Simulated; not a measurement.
# InP: the cost of one run

Method: DFT LDA, scalar-relativistic, plane waves, PAW.

1 further run of the same task is left out (it didn't finish).

**1. The system as given**

Symmetry: Fm-3m, No. 225, cubic system. The conventional cell has a = 5.710 Å, b = 5.710 Å, c = 5.710 Å, α = 90.00°, β = 90.00°, γ = 90.00°. Around In (site symmetry m-3m) lie 6 P at 2.85 Å. P (site symmetry m-3m) is surrounded by 6 In at 2.85 Å.

Structure file:

```
CELL_PARAMETERS angstrom
0.00000 2.85500 2.85500
2.85500 0.00000 2.85500
2.85500 2.85500 0.00000
ATOMIC_POSITIONS crystal
In 0.00000 0.00000 0.00000
P 0.50000 0.50000 0.50000
```

The structure comes from the Crystallography Open Database.

**8. Setting up the map**

The energy is mapped over two normal modes frozen in (zone-centre modes of the cell shown, which folds in the wave vector (0, 0, 1/2) of the primitive cell).

First coordinate, amplitude of mode 4 (106 cm⁻¹), largest displacement: 5 values from −0.113 Å. Second coordinate, amplitude of mode 5 (106 cm⁻¹), largest displacement: 5 values from −0.113 Å.

Nothing else is relaxed (the cell and all other modes fixed). Energies count from the relaxed high-symmetry cell. Points are written as (first, second).

The patterns, per unit of each coordinate (Å):

```csv
atom,x1,y1,z1,x2,y2,z2
In1,0.778,-0.603,0.175,0.248,0.550,0.797
In2,-0.778,0.603,-0.175,-0.248,-0.550,-0.797
P3,0.000,0.000,0.000,0.000,0.000,0.000
P4,0.000,0.000,0.000,0.000,0.000,0.000
```

(The set-up runs are not shown.)

**9. Point (−0.113 Å, −0.113 Å)**

input.yaml

```yaml
crystal:
  lattice:
    - [0.0, -2.7087207082, -2.7087207082]
    - [-2.7087207082, 0.0, -2.7087207082]
    - [2.7087207082, 2.7087207082, -5.4174414165]
  atoms:
    - { symbol: In, position: [-0.002223289, 0.0427882022, -8.0276e-06] }
    - { symbol: In, position: [0.502223289, 0.4572117978, 0.5000080276] }
    - { symbol: P, position: [0.75, 0.75, 0.75] }
    - { symbol: P, position: [0.25, 0.25, 0.25] }
basis:
  ecutwfc: 420
kpoints:
  mp_grid: { grid: [15, 15, 14] }
hamiltonian:
  xc: lda
  pseudopotentials: { kind: paw }
scf:
  occupations: { method: gaussian, width: 0.15 }
output:
  forces: true
  stress: true
  eigenvalues: true
  write_density: true
  write_potential: true
  elf: true
  volumetric_format: npy
```

Command:

```
> dft run input.yaml --threads 2 --pin off --max-ram 4096MiB --backend cpu --events-out ev --progress --plain --runs-dir out
```

Q: Estimate wall time and peak memory on 2 threads of Arm Neoverse N1, shared host.

About 3.2 min, with a peak of 2 GiB.
